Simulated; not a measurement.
# SiGeHO+ (triplet): correlated methods under varied settings

What do other methods and options give for SiGeHO+ (triplet) at this geometry, and how long do they take?

Computed with an electronic-structure code, Gaussian basis. Level: the settings change from run to run.

23 further runs of the same task are left out: 1 for a known fault of the program, 7 that didn't finish, 15 set aside as unsound or not needed. Runs told in other sessions of the task aren't counted.

## (1) What is computed

The geometry is a PBE0/def2-TZVP stationary point (not a proven minimum) of the parent state, kept for this charge and spin. No spin-orbit coupling is included. The filled d shell of Ge may be among the frozen orbitals whatever the setting's name suggests.

4 atoms, charge 1, spin multiplicity 3.

Atoms are counted from 1 here; the program's logs count them from 0.

Bond lengths: Ge1–Si2 2.195 Å, Si2–O3 1.635 Å, O3–H4 0.962 Å. Angles: Ge1–Si2–O3 175.9°, Si2–O3–H4 118.2°.

## (2) HF (UHF)/cc-pVDZ

Contents of in.yaml:

```yaml
crystal:
  periodic: [false, false, false]
  atoms:
    - {symbol: Ge, position_ang: [0.000006, -0.164187, 2.570072]}
    - {symbol: Si, position_ang: [-0.000013, -0.261137, 0.376882]}
    - {symbol: O, position_ang: [0.000021, -0.217096, -1.257726]}
    - {symbol: H, position_ang: [-0.000014, 0.642420, -1.689228]}
basis:
  gaussian: {orbitals: cc-pVDZ, fitting: {mean_field: def2-universal-jkfit}}
total_charge: 1
magnetization: {spin_polarized: true, initial_magnetization: 2}
hamiltonian: {xc: hf}
accuracy: high
scf: {lower_state_search: light}
output: {forces: true, orbitals: {seedname: orbitals}}
```

Launch:

```console
dft run in.yaml --threads 1 --pin off --events-out ev --progress --plain --max-ram 2393MiB
```

The log of the run:

```text
Functional definition: HF
  name "HF"
  cite "Fock, Z. Phys. 61, 126 (1930) doi:10.1007/BF01340294"
  parent pbe
  exchange = exact_x
  correlation = 0
489 factors; integrals over basis functions are off by at most 1.9e-1 eV
mean field evaluation 1: about -66371.6984 eV, gradient 4.3e1 eV
mean field evaluation 2: about -66373.5024 eV, gradient 4.0e1 eV
mean field evaluation 4: about -66380.1794 eV, gradient 1.1e0 eV
mean field evaluation 8: about -66380.2112 eV, gradient 4.6e-5 eV
mean field evaluation 16: about -66375.5901 eV, gradient 6.9e0 eV
mean field evaluation 32: about -66372.7444 eV, gradient 4.5e0 eV
mean field evaluation 64: about -66372.7923 eV, gradient 9.7e0 eV
mean field -66380.21120916 eV, -2439.4277678136 hartree, gradient 1.5e-8 eV, S^2 2.047567; 1 other end points of the search recorded, 0 dependent functions left out
the calculation of the forces begins
reference -66380.21120916 eV, -2439.4277678136 hartree; 28, 26 occupied and 36, 38 virtual orbitals, 489 factors
Total energy: -66380.21120916 eV, -2439.4277678136 hartree
Atom 0 at     0.000006    -0.164187     2.570072 Å, force     0.000012     0.082326     1.820336 eV/Å
Atom 1 at    -0.000013    -0.261137     0.376882 Å, force     0.000026    -0.260847    -2.863718 eV/Å
Atom 2 at     0.000021    -0.217096    -1.257726 Å, force    -0.000065     0.607163     1.216421 eV/Å
Atom 3 at    -0.000014     0.642420    -1.689228 Å, force     0.000027    -0.428641    -0.173039 eV/Å
Dipole moment:    -0.000020     0.320060    -0.283370 e Å
```

Run time: 3.4 s. Hardware: 1 thread of Arm Neoverse V1, shared host.

From the report: ⟨S²⟩ of the determinant 2.048 (pure triplet: 2.00).

## (3) CCSDT(Q)/B on ROHF/STO-3G

Contents of in.yaml:

```yaml
crystal:
  periodic: [false, false, false]
  atoms:
    - {symbol: Ge, position_ang: [0.000006, -0.164187, 2.570072]}
    - {symbol: Si, position_ang: [-0.000013, -0.261137, 0.376882]}
    - {symbol: O, position_ang: [0.000021, -0.217096, -1.257726]}
    - {symbol: H, position_ang: [-0.000014, 0.642420, -1.689228]}
basis:
  gaussian: {orbitals: STO-3G, fitting: {mean_field: def2-universal-jkfit}}
total_charge: 1
magnetization: {spin_polarized: false, initial_magnetization: 2}
correlation: {method: ccsdt_q_b, electrons: outside_noble_gas, diis_vectors: 1}
```

Launched as before.

The log of the run:

```text
Functional definition: HF
  name "HF"
  cite "Fock, Z. Phys. 61, 126 (1930) doi:10.1007/BF01340294"
  parent pbe
  exchange = exact_x
  correlation = 0
489 factors; integrals over basis functions are off by at most 1.6e-2 eV
mean field evaluation 1: about -65615.8715 eV, gradient 3.3e1 eV
mean field evaluation 2: about -65614.2711 eV, gradient 3.8e1 eV
mean field evaluation 4: about -65620.3885 eV, gradient 1.8e0 eV
mean field evaluation 8: about -65620.4638 eV, gradient 2.8e-1 eV
mean field evaluation 16: about -65620.3893 eV, gradient 1.8e0 eV
mean field evaluation 32: about -65620.3200 eV, gradient 1.1e0 eV
mean field evaluation 64: about -65618.6574 eV, gradient 2.4e-2 eV
mean field evaluation 96: about -65616.8009 eV, gradient 5.6e0 eV
mean field evaluation 128: about -65618.1559 eV, gradient 2.2e0 eV
mean field evaluation 160: about -65614.7112 eV, gradient 5.2e-1 eV
mean field evaluation 192: about -65618.6578 eV, gradient 9.8e-2 eV
mean field evaluation 224: about -65617.0708 eV, gradient 5.4e0 eV
mean field evaluation 256: about -65617.2283 eV, gradient 4.9e0 eV
mean field evaluation 288: about -65613.3170 eV, gradient 5.6e-1 eV
mean field evaluation 320: about -65614.6523 eV, gradient 1.9e0 eV
mean field -65620.48370775 eV, -2411.5082970984 hartree, gradient 1.9e-6 eV, S^2 2.000000; 10 other end points of the search recorded, 0 dependent functions left out
mean field evaluation 352: about -65620.3477 eV, gradient 2.7e0 eV
determinant -65620.48370775 eV, -2411.5082970984 hartree, with singles and doubles -65624.16827617 eV, -2411.6437024904 hartree
determinant -65618.65734006 eV, -2411.4411793237 hartree, with singles and doubles -65621.91703625 eV, -2411.5609709492 hartree
determinant -65618.00997038 eV, -2411.4173889269 hartree, with singles and doubles -65621.03150840 eV, -2411.5284284009 hartree
determinant -65617.50863365 eV, -2411.3989651417 hartree, with singles and doubles -65622.01082851 eV, -2411.5644177512 hartree
determinant -65617.14448911 eV, -2411.3855830767 hartree, with singles and doubles -65621.55863525 eV, -2411.5477999555 hartree
20 core orbitals not correlated, not the lowest: weight in the atoms' cores, before any rotation towards them, 0.548 or more for the frozen orbitals, at most 0.474 for the correlated occupied ones
reference -65620.48370775 eV, -2411.5082970984 hartree; 8, 6 occupied and 5, 7 virtual orbitals, 489 factors
second order -2.83309447 eV of doubles, -0.02060539 eV of singles
cycle   1  -3.17065854 eV  change   -3.2e-1 eV  update   1.4e-1
cycle   2  -3.54453196 eV  change   -3.7e-1 eV  update   9.5e-2
cycle   3  -3.67936488 eV  change   -1.3e-1 eV  update   5.5e-2
cycle   4  -3.83583464 eV  change   -1.6e-1 eV  update   3.5e-2
cycle   5  -3.84061635 eV  change   -4.8e-3 eV  update   3.0e-2
cycle   6  -3.89048273 eV  change   -5.0e-2 eV  update   2.3e-2
cycle   7  -3.90666541 eV  change   -1.6e-2 eV  update   1.7e-2
cycle   8  -3.94078038 eV  change   -3.4e-2 eV  update   1.3e-2
cycle   9  -3.93735144 eV  change    3.4e-3 eV  update   1.2e-2
cycle  10  -3.95070243 eV  change   -1.3e-2 eV  update   9.0e-3
cycle  11  -3.95505200 eV  change   -4.3e-3 eV  update   7.0e-3
cycle  12  -3.96541648 eV  change   -1.0e-2 eV  update   5.6e-3
cycle  13  -3.96406026 eV  change    1.4e-3 eV  update   5.3e-3
cycle  14  -3.96853476 eV  change   -4.5e-3 eV  update   4.1e-3
cycle  15  -3.97011576 eV  change   -1.6e-3 eV  update   3.3e-3
cycle  16  -3.97382050 eV  change   -3.7e-3 eV  update   2.7e-3
cycle  17  -3.97343017 eV  change    3.9e-4 eV  update   2.6e-3
cycle  18  -3.97517989 eV  change   -1.7e-3 eV  update   2.0e-3
cycle  19  -3.97579870 eV  change   -6.2e-4 eV  update   1.7e-3
cycle  20  -3.97724765 eV  change   -1.4e-3 eV  update   1.4e-3
cycle  21  -3.97718629 eV  change    6.1e-5 eV  update   1.3e-3
cycle  22  -3.97796996 eV  change   -7.8e-4 eV  update   1.0e-3
cycle  23  -3.97819285 eV  change   -2.2e-4 eV  update   9.0e-4
cycle  24  -3.97880727 eV  change   -6.1e-4 eV  update   7.9e-4
cycle  25  -3.97882993 eV  change   -2.3e-5 eV  update   7.1e-4
cycle  26  -3.97922469 eV  change   -3.9e-4 eV  update   5.5e-4
cycle  27  -3.97928298 eV  change   -5.8e-5 eV  update   5.0e-4
cycle  28  -3.97956567 eV  change   -2.8e-4 eV  update   4.4e-4
cycle  29  -3.97959642 eV  change   -3.1e-5 eV  update   3.8e-4
cycle  30  -3.97981170 eV  change   -2.2e-4 eV  update   3.0e-4
cycle  31  -3.97980965 eV  change    2.0e-6 eV  update   2.8e-4
cycle  32  -3.97994869 eV  change   -1.4e-4 eV  update   2.5e-4
cycle  33  -3.97997048 eV  change   -2.2e-5 eV  update   2.0e-4
cycle  34  -3.98009156 eV  change   -1.2e-4 eV  update   1.7e-4
cycle  35  -3.98007516 eV  change    1.6e-5 eV  update   1.6e-4
cycle  36  -3.98014652 eV  change   -7.1e-5 eV  update   1.4e-4
cycle  37  -3.98015988 eV  change   -1.3e-5 eV  update   1.1e-4
cycle  38  -3.98022759 eV  change   -6.8e-5 eV  update   9.4e-5
cycle  39  -3.98021309 eV  change    1.4e-5 eV  update   9.0e-5
cycle  40  -3.98025023 eV  change   -3.7e-5 eV  update   7.6e-5
cycle  41  -3.98025761 eV  change   -7.4e-6 eV  update   6.2e-5
cycle  42  -3.98029478 eV  change   -3.7e-5 eV  update   5.3e-5
cycle  43  -3.98028569 eV  change    9.1e-6 eV  update   5.1e-5
cycle  44  -3.98030504 eV  change   -1.9e-5 eV  update   4.2e-5
cycle  45  -3.98030909 eV  change   -4.0e-6 eV  update   3.5e-5
cycle  46  -3.98032889 eV  change   -2.0e-5 eV  update   3.0e-5
cycle  47  -3.98032440 eV  change    4.5e-6 eV  update   2.9e-5
cycle  48  -3.98033480 eV  change   -1.0e-5 eV  update   2.3e-5
cycle  49  -3.98033654 eV  change   -1.7e-6 eV  update   2.0e-5
cycle  50  -3.98034712 eV  change   -1.1e-5 eV  update   1.7e-5
cycle  51  -3.98034535 eV  change    1.8e-6 eV  update   1.6e-5
cycle  52  -3.98035110 eV  change   -5.8e-6 eV  update   1.3e-5
cycle  53  -3.98035157 eV  change   -4.7e-7 eV  update   1.1e-5
cycle  54  -3.98035703 eV  change   -5.5e-6 eV  update   1.0e-5
cycle  55  -3.98035653 eV  change    5.0e-7 eV  update   9.1e-6
cycle  56  -3.98035986 eV  change   -3.3e-6 eV  update   7.1e-6
cycle  57  -3.98035984 eV  change    2.2e-8 eV  update   6.5e-6
cycle  58  -3.98036267 eV  change   -2.8e-6 eV  update   5.8e-6
cycle  59  -3.98036270 eV  change   -2.5e-8 eV  update   5.0e-6
cycle  60  -3.98036491 eV  change   -2.2e-6 eV  update   4.1e-6
cycle  61  -3.98036459 eV  change    3.3e-7 eV  update   3.7e-6
cycle  62  -3.98036611 eV  change   -1.5e-6 eV  update   3.3e-6
cycle  63  -3.98036619 eV  change   -7.7e-8 eV  update   2.8e-6
cycle  64  -3.98036738 eV  change   -1.2e-6 eV  update   2.3e-6
cycle  65  -3.98036722 eV  change    1.6e-7 eV  update   2.1e-6
cycle  66  -3.98036811 eV  change   -8.9e-7 eV  update   1.9e-6
cycle  67  -3.98036827 eV  change   -1.6e-7 eV  update   1.5e-6
cycle  68  -3.98036899 eV  change   -7.2e-7 eV  update   1.3e-6
cycle  69  -3.98036876 eV  change    2.2e-7 eV  update   1.2e-6
cycle  70  -3.98036919 eV  change   -4.2e-7 eV  update   1.1e-6
cycle  71  -3.98036928 eV  change   -8.7e-8 eV  update   8.6e-7
perturbative correction -0.00648069 eV, -0.0002381610 hartree
Total energy: -65624.47055772 eV, -2411.6548111323 hartree
```

Wall time 6 s (1 thread of Arm Neoverse V1, shared host).

From the report: correlation -3.9868 eV; T1 0.050; largest double amplitude 0.16.

## (4) MP2 on ROHF/cc-pVDZ

in.yaml, as its differences from that of step 3:

```diff
@@ -8,5 +8,6 @@
 basis:
-  gaussian: {orbitals: STO-3G, fitting: {mean_field: def2-universal-jkfit}}
+  gaussian: {orbitals: cc-pVDZ}
 total_charge: 1
 magnetization: {spin_polarized: false, initial_magnetization: 2}
-correlation: {method: ccsdt_q_b, electrons: outside_noble_gas, diis_vectors: 1}
+correlation: {method: mp2, electrons: outside_noble_gas}
+output: {forces: true}
```

Same command.

The log of the run:

```text
Functional definition: HF
  name "HF"
  cite "Fock, Z. Phys. 61, 126 (1930) doi:10.1007/BF01340294"
  parent pbe
  exchange = exact_x
  correlation = 0
685 factors; integrals over basis functions are off by at most 1.2e-3 eV
mean field evaluation 1: about -66371.5805 eV, gradient 6.0e1 eV
mean field evaluation 2: about -66371.6194 eV, gradient 6.0e1 eV
mean field evaluation 4: about -66379.6242 eV, gradient 1.1e1 eV
mean field evaluation 8: about -66380.0914 eV, gradient 4.8e-1 eV
mean field evaluation 16: about -66380.0954 eV, gradient 1.3e-6 eV
mean field evaluation 32: about -66372.6761 eV, gradient 1.5e0 eV
mean field -66380.09543909 eV, -2439.4235133420 hartree, gradient 1.3e-6 eV, S^2 2.000000; 2 other end points of the search recorded, 0 dependent functions left out
mean field evaluation 64: about -66378.8491 eV, gradient 5.0e0 eV
20 core orbitals not correlated: weight in the atoms' cores, before any rotation towards them, 1.000 or more for the frozen orbitals, at most 0.000 for the correlated occupied ones
reference -66380.09543909 eV, -2439.4235133420 hartree; 8, 6 occupied and 36, 38 virtual orbitals, 685 factors
second order -8.50685617 eV of doubles, -0.04403790 eV of singles
the calculation of the forces begins
mean field evaluation 96: about -66380.0571 eV, gradient 2.1e-1 eV
Total energy: -66388.64633317 eV, -2439.7377529034 hartree
Atom 0 at     0.000006    -0.164187     2.570072 Å, force     0.000014     0.064109     2.372228 eV/Å
Atom 1 at    -0.000013    -0.261137     0.376882 Å, force     0.000004    -0.145328    -2.451836 eV/Å
Atom 2 at     0.000021    -0.217096    -1.257726 Å, force     0.000006    -0.580144     0.674164 eV/Å
Atom 3 at    -0.000014     0.642420    -1.689228 Å, force    -0.000023     0.661363    -0.594556 eV/Å
Dipole moment:    -0.000019     0.301989    -0.385997 e Å
```

Wall time 5.5 s (1 thread of Arm Neoverse V1, shared host).

## (5) CCSD(T) on UHF/STO-3G

in.yaml, as its differences from that of step 4:

```diff
@@ -8,6 +8,7 @@
 basis:
-  gaussian: {orbitals: cc-pVDZ}
+  gaussian: {orbitals: STO-3G}
 total_charge: 1
-magnetization: {spin_polarized: false, initial_magnetization: 2}
-correlation: {method: mp2, electrons: outside_noble_gas}
-output: {forces: true}
+magnetization: {spin_polarized: true, initial_magnetization: 2}
+correlation: {method: ccsd_t, electrons: outside_noble_gas}
+accuracy: high
+scf: {omitted_lower_state_checks: [cluster_reference]}
```

The command is unchanged.

The log of the run:

```text
Functional definition: HF
  name "HF"
  cite "Fock, Z. Phys. 61, 126 (1930) doi:10.1007/BF01340294"
  parent pbe
  exchange = exact_x
  correlation = 0
these checks for a lower state are left out or cut short: cluster_reference
495 factors; integrals over basis functions are off by at most 3.3e-8 eV
mean field evaluation 1: about -65615.8796 eV, gradient 2.3e1 eV
mean field evaluation 2: about -65615.9377 eV, gradient 2.3e1 eV
mean field evaluation 4: about -65620.3773 eV, gradient 2.0e0 eV
mean field evaluation 8: about -65620.4889 eV, gradient 3.8e-1 eV
mean field evaluation 16: about -65620.5295 eV, gradient 5.4e-7 eV
mean field evaluation 32: about -65620.4538 eV, gradient 1.9e0 eV
mean field -65620.52951965 eV, -2411.5099806547 hartree, gradient 2.1e-8 eV, S^2 2.035403; 3 other end points of the search recorded, 0 dependent functions left out
20 core orbitals not correlated, not the lowest: weight in the atoms' cores, before any rotation towards them, 0.634 or more for the frozen orbitals, at most 0.395 for the correlated occupied ones
reference -65620.52951965 eV, -2411.5099806547 hartree; 8, 6 occupied and 5, 7 virtual orbitals, 495 factors
second order -2.78410395 eV of doubles, -0.00000000 eV of singles
cycle   1  -3.08757408 eV  change   -3.0e-1 eV  update   1.3e-1
cycle   2  -3.40042445 eV  change   -3.1e-1 eV  update   6.2e-2
cycle   3  -3.58320427 eV  change   -1.8e-1 eV  update   4.4e-2
cycle   4  -3.60971131 eV  change   -2.7e-2 eV  update   1.9e-2
cycle   5  -3.61946324 eV  change   -9.8e-3 eV  update   1.1e-2
cycle   6  -3.62883880 eV  change   -9.4e-3 eV  update   5.2e-3
cycle   7  -3.63009016 eV  change   -1.3e-3 eV  update   2.7e-3
cycle   8  -3.62959785 eV  change    4.9e-4 eV  update   1.5e-3
cycle   9  -3.63035644 eV  change   -7.6e-4 eV  update   8.6e-4
cycle  10  -3.63053826 eV  change   -1.8e-4 eV  update   5.3e-4
cycle  11  -3.63043400 eV  change    1.0e-4 eV  update   3.0e-4
cycle  12  -3.63041716 eV  change    1.7e-5 eV  update   1.4e-4
cycle  13  -3.63044840 eV  change   -3.1e-5 eV  update   6.7e-5
cycle  14  -3.63053576 eV  change   -8.7e-5 eV  update   3.4e-5
cycle  15  -3.63054125 eV  change   -5.5e-6 eV  update   1.5e-5
cycle  16  -3.63054240 eV  change   -1.2e-6 eV  update   8.1e-6
cycle  17  -3.63053641 eV  change    6.0e-6 eV  update   4.2e-6
cycle  18  -3.63053390 eV  change    2.5e-6 eV  update   2.2e-6
cycle  19  -3.63053394 eV  change   -3.7e-8 eV  update   1.2e-6
cycle  20  -3.63053381 eV  change    1.3e-7 eV  update   6.3e-7
cycle  21  -3.63053408 eV  change   -2.7e-7 eV  update   3.3e-7
cycle  22  -3.63053398 eV  change    1.0e-7 eV  update   1.8e-7
cycle  23  -3.63053398 eV  change   -1.1e-9 eV  update   9.9e-8
cycle  24  -3.63053396 eV  change    2.3e-8 eV  update   7.1e-8
cycle  25  -3.63053396 eV  change   -7.1e-9 eV  update   4.3e-8
cycle  26  -3.63053349 eV  change    4.7e-7 eV  update   1.2e-7
cycle  27  -3.63053339 eV  change    1.0e-7 eV  update   6.9e-8
cycle  28  -3.63053331 eV  change    8.0e-8 eV  update   3.6e-8
cycle  29  -3.63053329 eV  change    1.7e-8 eV  update   2.3e-8
cycle  30  -3.63053329 eV  change    1.3e-9 eV  update   1.3e-8
cycle  31  -3.63053329 eV  change   5.9e-10 eV  update   5.9e-9
cycle  32  -3.63053329 eV  change    1.4e-9 eV  update   2.4e-9
cycle  33  -3.63053329 eV  change   8.2e-10 eV  update   1.3e-9
perturbative correction -0.23807594 eV, -0.0087491294 hartree
Total energy: -65624.39812888 eV, -2411.6521494216 hartree
Checks for a lower state left out: cluster_reference
```

Wall time 0.99 s (1 thread of Arm Neoverse V1, shared host).

From the report: ⟨S²⟩ of the determinant 2.035 (pure triplet: 2.00); correlation -3.8686 eV; T1 0.048; largest double amplitude 0.15.

## (6) MP2 on ROHF/cc-pVDZ

Contents of in.yaml:

```yaml
crystal:
  periodic: [false, false, false]
  atoms:
    - {symbol: Ge, position_ang: [0.000006, -0.164187, 2.570072]}
    - {symbol: Si, position_ang: [-0.000013, -0.261137, 0.376882]}
    - {symbol: O, position_ang: [0.000021, -0.217096, -1.257726]}
    - {symbol: H, position_ang: [-0.000014, 0.642420, -1.689228]}
basis:
  gaussian: {orbitals: cc-pVDZ}
total_charge: 1
magnetization: {spin_polarized: false, initial_magnetization: 2}
hamiltonian: {pseudopotentials: {relativity: scalar}}
correlation: {method: mp2, electrons: outside_noble_gas}
accuracy: high
```

The command is unchanged.

The log of the run:

```text
Functional definition: HF
  name "HF"
  cite "Fock, Z. Phys. 61, 126 (1930) doi:10.1007/BF01340294"
  parent pbe
  exchange = exact_x
  correlation = 0
1264 factors; integrals over basis functions are off by at most 4.4e-9 eV
mean field evaluation 1: about -66853.4681 eV, gradient 6.0e1 eV
mean field evaluation 2: about -66853.5185 eV, gradient 6.0e1 eV
mean field evaluation 4: about -66861.5112 eV, gradient 1.1e1 eV
mean field evaluation 8: about -66861.9850 eV, gradient 4.6e-1 eV
mean field evaluation 16: about -66861.9888 eV, gradient 1.8e-8 eV
mean field evaluation 32: about -66856.7153 eV, gradient 1.3e0 eV
mean field -66861.98879711 eV, -2457.1327676102 hartree, gradient 3.3e-8 eV, S^2 2.000000; 2 other end points of the search recorded, 0 dependent functions left out
mean field evaluation 64: about -66862.1044 eV, gradient 1.3e-2 eV
mean field evaluation 96: about -66857.7932 eV, gradient 6.7e0 eV
20 core orbitals not correlated: weight in the atoms' cores, before any rotation towards them, 1.000 or more for the frozen orbitals, at most 0.000 for the correlated occupied ones
reference -66861.98879711 eV, -2457.1327676102 hartree; 8, 6 occupied and 36, 38 virtual orbitals, 1264 factors
second order -8.51675377 eV of doubles, -0.04361758 eV of singles
Total energy: -66870.54916847 eV, -2457.4473554550 hartree
Relativity: scalar
```

It took 6 s on 1 thread of Arm Neoverse V1, shared host; peak memory 0.27 GiB.

## (7) HF (ROHF)/def2-SVP

in.yaml, as its differences from that of step 6:

```diff
@@ -8,7 +8,6 @@
 basis:
-  gaussian: {orbitals: cc-pVDZ}
+  gaussian: {orbitals: def2-SVP}
 total_charge: 1
 magnetization: {spin_polarized: false, initial_magnetization: 2}
-hamiltonian: {pseudopotentials: {relativity: scalar}}
-correlation: {method: mp2, electrons: outside_noble_gas}
-accuracy: high
+hamiltonian: {xc: hf}
+output: {orbitals: {seedname: orbitals}}
```

The command is unchanged.

The log of the run:

```text
Functional definition: HF
  name "HF"
  cite "Fock, Z. Phys. 61, 126 (1930) doi:10.1007/BF01340294"
  parent pbe
  exchange = exact_x
  correlation = 0
662 factors; integrals over basis functions are off by at most 7.4e-4 eV
mean field evaluation 1: about -66361.1307 eV, gradient 6.0e1 eV
mean field evaluation 2: about -66361.1319 eV, gradient 6.0e1 eV
mean field evaluation 4: about -66369.0505 eV, gradient 1.1e1 eV
mean field evaluation 8: about -66369.4519 eV, gradient 2.3e-1 eV
mean field evaluation 16: about -66366.5647 eV, gradient 2.0e0 eV
mean field evaluation 32: about -66366.6752 eV, gradient 3.4e0 eV
mean field evaluation 64: about -66360.4500 eV, gradient 1.1e1 eV
mean field -66369.45355197 eV, -2439.0324312036 hartree, gradient 2.1e-5 eV, S^2 2.000000; 1 other end points of the search recorded, 0 dependent functions left out
reference -66369.45355197 eV, -2439.0324312036 hartree; 28, 26 occupied and 41, 43 virtual orbitals, 662 factors
Total energy: -66369.45355197 eV, -2439.0324312036 hartree
```

Run time: 2.2 s. Hardware: 1 thread of Arm Neoverse V1, shared host.

(Continued in part 2 of 2.)
